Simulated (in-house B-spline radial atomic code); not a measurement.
# Np⁷⁴⁺: excited configurations

Wanted: excitation energies of Np⁷⁴⁺ as differences of total energies (ΔSCF).

The numbers are computed with in-house B-spline radial atomic code version 1 (Dirac-Hartree-Fock, average of configuration, Fermi nucleus, basis-set limit), except any that are marked as measured or tabulated.

## 1. Starting point

| Quantity | Value |
| --- | --- |
| element | neptunium (Z = 93) |
| charge | +74 |
| electrons | 19 |
| configuration | [Ar] 3d1 |
| Hamiltonian | Dirac-Coulomb |
| nucleus | Fermi, rms radius 5.744 fm |

Outer shells as boxes (Hund's rule):

[Ar] 3d1
```
[Ar] core
3d [↑ ][  ][  ][  ][  ]
```

The boxes draw the filling by Hund's rule, which heavy ions in jj coupling don't follow; these runs average over all states of the configuration.

Settings, as recorded:

```ini
Z = 93
electrons = 19.0
configuration = [Ar] 3d1
hamiltonian = dirac
method = hf
spin_polarised = False
nucleus = fermi
rms_radius = 5.743554869145866
mass_number = 237
atomic_mass = 237.04817164
speed_of_light = 137.035999084
```

From the earlier run of the reference: total energy -22267.004411 hartree. Levels, eight at most:

```csv
orbital,occupation,energy (eV),<r> (bohr)
2s1/2,2,-28752.7,0.05516
2p1/2,2,-27979.4,0.04462
2p3/2,4,-23874.2,0.05467
3s1/2,2,-11214.5,0.1373
3p1/2,2,-10896.9,0.1282
3p3/2,4,-9815.87,0.1437
3d3/2,0.4,-9464.93,0.1223
3d5/2,0.6,-9237.00,0.1269
```

## 2. Run with [Ne] 3s2 3p5 3d1 4p1

Settings: those of step 1 with these lines changed.

```diff
@@ -2,3 +2,3 @@
 electrons = 19.0
-configuration = [Ar] 3d1
+configuration = [Ne] 3s2 3p5 3d1 4p1
 hamiltonian = dirac
```

The program writes no log. Results of the run, from its result record (rounded, main fields):

```text
status: converged
iterations: 7
energy [hartree]: {"total": -22093.2461131, "kinetic": 28410.0039265, "nuclear": -52375.2563833, "coulomb": 2104.83616693, "exact_exchange": -232.829823181}
breit [hartree]: {"gaunt": 36.35938, "retardation": -3.431593, "frequency_dependence": -0.9958498}
qed [hartree]: {"self_energy": 35.1093, "uehling": -8.949041, "wichmann_kroll": 0.4822061}
total_with_corrections [hartree]: -22034.6374519
orbitals [hartree, bohr; first row names the columns]:
  - ["name", "occ", "eps", "<r>"]
  - ["1s1/2", 2.0, -4630.45, 0.013436]
  - ["2s1/2", 2.0, -1060.099, 0.055127]
  - ["2p1/2", 2.0, -1031.8147, 0.044625]
  - ["2p3/2", 4.0, -880.77224, 0.054679]
  - ["3s1/2", 2.0, -413.82587, 0.13707]
  - ["3p1/2", 1.6667, -402.72513, 0.12787]
  - ["3p3/2", 3.3333, -362.81718, 0.14326]
  - ["3d3/2", 0.4, -350.06283, 0.12188]
  - ["3d5/2", 0.6, -341.64166, 0.12642]
  - ["4p1/2", 0.33333, -210.30459, 0.25406]
  - ["4p3/2", 0.66667, -195.09131, 0.27522]
sum_r [bohr^k]: {"-1": 563.3313, "1": 1.802639, "2": 0.2817082}
energy_minus_base [hartree]: 173.758298
energy_minus_base_with_corrections [hartree]: 173.336127
```

It took 0.3 s on 1 thread, shared host.

energy_minus_base is the energy less that of the reference run.

Radial density 4πr²n(r) and radial functions P(r) = rR(r):

```csv
r (bohr),4πr²n,3p3/2,3d5/2,4p3/2
0.00108,26.62,0.0153,0.0001,0.0099
0.00154,41.31,0.0292,0.0002,0.0188
0.00220,61.83,0.0554,0.0007,0.0357
0.00315,87.90,0.1041,0.0019,0.0669
0.00450,115.7,0.1908,0.0051,0.1226
0.00644,137.6,0.3412,0.0136,0.2189
0.00920,143.6,0.5838,0.0355,0.3734
0.0132,132.4,0.9450,0.0906,0.6011
0.0188,123.7,1.3822,0.2160,0.8692
0.0269,141.9,1.7533,0.4862,1.0741
0.0385,164.7,1.7009,0.9931,0.9677
0.0551,130.6,0.7857,1.7695,0.2718
0.0787,75.80,-0.9974,2.5987,-0.8852
0.113,76.05,-2.6575,2.9197,-1.4666
0.161,54.56,-2.7030,2.2441,-0.2127
0.230,15.48,-1.3483,1.0076,1.8832
0.329,4.256,-0.2813,0.2087,2.0249
0.471,0.3701,-0.0180,0.0142,0.6622
0.674,0.002496,-0.0002,0.0002,0.0567
0.963,4.964e-07,0.0000,0.0000,0.0008
```

Clear maxima of the radial density (full grid of the record): 0.0092, 0.038, 0.11 bohr.

## 3. Configuration [Ar] 6g1

Settings: those of step 2 with these lines changed.

```diff
@@ -2,3 +2,3 @@
 electrons = 19.0
-configuration = [Ne] 3s2 3p5 3d1 4p1
+configuration = [Ar] 6g1
 hamiltonian = dirac
```

From the record:

```text
status: converged
iterations: 7
energy [hartree]: {"total": -22002.9682634, "kinetic": 28346.0267576, "nuclear": -52173.890455, "coulomb": 2063.69835934, "exact_exchange": -238.80292535}
breit [hartree]: {"gaunt": 36.48484, "retardation": -3.425565, "frequency_dependence": -1.013741}
qed [hartree]: {"self_energy": 35.16507, "uehling": -8.956098, "wichmann_kroll": 0.4826724}
total_with_corrections [hartree]: -21944.1967233
orbitals [hartree, bohr; first row names the columns]:
  - ["name", "occ", "eps", "<r>"]
  - ["1s1/2", 2.0, -4632.9435, 0.013437]
  - ["2s1/2", 2.0, -1063.1369, 0.05512]
  - ["2p1/2", 2.0, -1034.8499, 0.044587]
  - ["2p3/2", 4.0, -883.81754, 0.054614]
  - ["3s1/2", 2.0, -416.45491, 0.13687]
  - ["3p1/2", 2.0, -404.93845, 0.12775]
  - ["3p3/2", 4.0, -364.86249, 0.14311]
  - ["6g7/2", 0.44444, -78.818271, 0.57855]
  - ["6g9/2", 0.55556, -78.615119, 0.58068]
sum_r [bohr^k]: {"-1": 561.1662, "1": 2.126164, "2": 0.5824481}
energy_minus_base [hartree]: 264.036148
energy_minus_base_with_corrections [hartree]: 263.776856
```

Wall time 0.35 s (1 thread, shared host).

## 4. Configuration [Ne] 3s2 3p5 3d1 7f1

Settings: those of step 3 with these lines changed.

```diff
@@ -2,3 +2,3 @@
 electrons = 19.0
-configuration = [Ar] 6g1
+configuration = [Ne] 3s2 3p5 3d1 7f1
 hamiltonian = dirac
```

From the record:

```text
status: converged
iterations: 7
energy [hartree]: {"total": -21951.5315389, "kinetic": 28244.1998503, "nuclear": -52014.8490049, "coulomb": 2050.83518775, "exact_exchange": -231.717571994}
breit [hartree]: {"gaunt": 36.07736, "retardation": -3.383174, "frequency_dependence": -0.9839961}
qed [hartree]: {"self_energy": 35.07793, "uehling": -8.946642, "wichmann_kroll": 0.4820191}
total_with_corrections [hartree]: -21893.1738281
orbitals [hartree, bohr; first row names the columns]:
  - ["name", "occ", "eps", "<r>"]
  - ["1s1/2", 2.0, -4634.1579, 0.013436]
  - ["2s1/2", 2.0, -1063.2362, 0.055112]
  - ["2p1/2", 2.0, -1035.0454, 0.044613]
  - ["2p3/2", 4.0, -883.89386, 0.054662]
  - ["3s1/2", 2.0, -416.36428, 0.13696]
  - ["3p1/2", 1.6667, -405.29018, 0.12777]
  - ["3p3/2", 3.3333, -365.30174, 0.14312]
  - ["3d3/2", 0.4, -352.7001, 0.12173]
  - ["3d5/2", 0.6, -344.25221, 0.12627]
  - ["7f5/2", 0.42857, -58.585861, 0.87851]
  - ["7f7/2", 0.57143, -58.336645, 0.88279]
sum_r [bohr^k]: {"-1": 559.4559, "1": 2.414306, "2": 1.077273}
energy_minus_base [hartree]: 315.472873
energy_minus_base_with_corrections [hartree]: 314.799751
```

Wall time 0.39 s (1 thread, shared host).

## 5. Run with [Ne] 3s2 3p5 3d1 5p1

Settings: those of step 4 with these lines changed.

```diff
@@ -2,3 +2,3 @@
 electrons = 19.0
-configuration = [Ne] 3s2 3p5 3d1 7f1
+configuration = [Ne] 3s2 3p5 3d1 5p1
 hamiltonian = dirac
```

From the record:

```text
status: converged
iterations: 7
energy [hartree]: {"total": -22017.8660785, "kinetic": 28322.657596, "nuclear": -52184.6608222, "coulomb": 2076.25810903, "exact_exchange": -232.120961314}
breit [hartree]: {"gaunt": 36.2123, "retardation": -3.406806, "frequency_dependence": -0.989916}
qed [hartree]: {"self_energy": 35.09378, "uehling": -8.947923, "wichmann_kroll": 0.4821167}
total_with_corrections [hartree]: -21959.3882828
orbitals [hartree, bohr; first row names the columns]:
  - ["name", "occ", "eps", "<r>"]
  - ["1s1/2", 2.0, -4632.4165, 0.013436]
  - ["2s1/2", 2.0, -1061.7714, 0.055119]
  - ["2p1/2", 2.0, -1033.5345, 0.044619]
  - ["2p3/2", 4.0, -882.43552, 0.054669]
  - ["3s1/2", 2.0, -415.1438, 0.13699]
  - ["3p1/2", 1.6667, -404.05789, 0.12781]
  - ["3p3/2", 3.3333, -364.09918, 0.14316]
  - ["3d3/2", 0.4, -351.44425, 0.12178]
  - ["3d5/2", 0.6, -343.0071, 0.12632]
  - ["5p1/2", 0.33333, -129.75348, 0.41979]
  - ["5p3/2", 0.66667, -122.29143, 0.4464]
sum_r [bohr^k]: {"-1": 561.2819, "1": 1.971268, "2": 0.4156799}
energy_minus_base [hartree]: 249.138333
energy_minus_base_with_corrections [hartree]: 248.585297
```

Wall time 0.3 s (1 thread, shared host).

## 6. Configuration [Ar] 5g1

Settings: those of step 5 with these lines changed.

```diff
@@ -2,3 +2,3 @@
 electrons = 19.0
-configuration = [Ne] 3s2 3p5 3d1 5p1
+configuration = [Ar] 5g1
 hamiltonian = dirac
```

From the record:

```text
status: converged
iterations: 7
energy [hartree]: {"total": -22037.4956838, "kinetic": 28380.7294621, "nuclear": -52259.7264938, "coulomb": 2080.32698579, "exact_exchange": -238.825637945}
breit [hartree]: {"gaunt": 36.48532, "retardation": -3.425675, "frequency_dependence": -1.013711}
qed [hartree]: {"self_energy": 35.16494, "uehling": -8.956076, "wichmann_kroll": 0.4826713}
total_with_corrections [hartree]: -21978.7237745
orbitals [hartree, bohr; first row names the columns]:
  - ["name", "occ", "eps", "<r>"]
  - ["1s1/2", 2.0, -4632.02, 0.013437]
  - ["2s1/2", 2.0, -1062.2123, 0.055119]
  - ["2p1/2", 2.0, -1033.9256, 0.044587]
  - ["2p3/2", 4.0, -882.89296, 0.054614]
  - ["3s1/2", 2.0, -415.5335, 0.13688]
  - ["3p1/2", 2.0, -404.01635, 0.12776]
  - ["3p3/2", 4.0, -363.94351, 0.14312]
  - ["5g7/2", 0.44444, -113.42501, 0.36098]
  - ["5g9/2", 0.55556, -113.07923, 0.36288]
sum_r [bohr^k]: {"-1": 562.0891, "1": 1.908531, "2": 0.3468579}
energy_minus_base [hartree]: 229.508728
energy_minus_base_with_corrections [hartree]: 229.249805
```

It took 0.26 s on 1 thread, shared host.

## 7. Energies above the reference

| net move | configuration | energy above the reference (eV) | with Breit, QED, recoil (eV) | largest <r> (bohr) |
| --- | --- | --- | --- | --- |
| 3p → 4p | [Ne] 3s2 3p5 3d1 4p1 | 4728.20 | 4716.72 | 0.275 |
| 3d → 5g | [Ar] 5g1 | 6245.25 | 6238.20 | 0.363 |
| 3p → 5p | [Ne] 3s2 3p5 3d1 5p1 | 6779.40 | 6764.35 | 0.446 |
| 3d → 6g | [Ar] 6g1 | 7184.79 | 7177.73 | 0.581 |
| 3p → 7f | [Ne] 3s2 3p5 3d1 7f1 | 8584.45 | 8566.14 | 0.883 |

Quantum defects of the promoted electron, δ = n − ζ/√(−2ε) with ζ = 75 and ε its orbital energy in hartree:

| promotion | δ |
| --- | --- |
| 3p → 4p | 0.252 |
| 3d → 5g | 0.016 |
| 3p → 5p | 0.252 |
| 3d → 6g | 0.022 |
| 3p → 7f | 0.063 |

The energies run from 4728.20 eV (3p → 4p) to 8584.45 eV (3p → 7f). Of those tabulated, the defect is largest for 5p (0.25) and least for 5g (0.02). Two partly filled shells share a symmetry and can mix in the average, which may lower the energy, for: 3p → 4p; 3p → 5p. These are averages over configurations, without correlation, not spectroscopic levels.
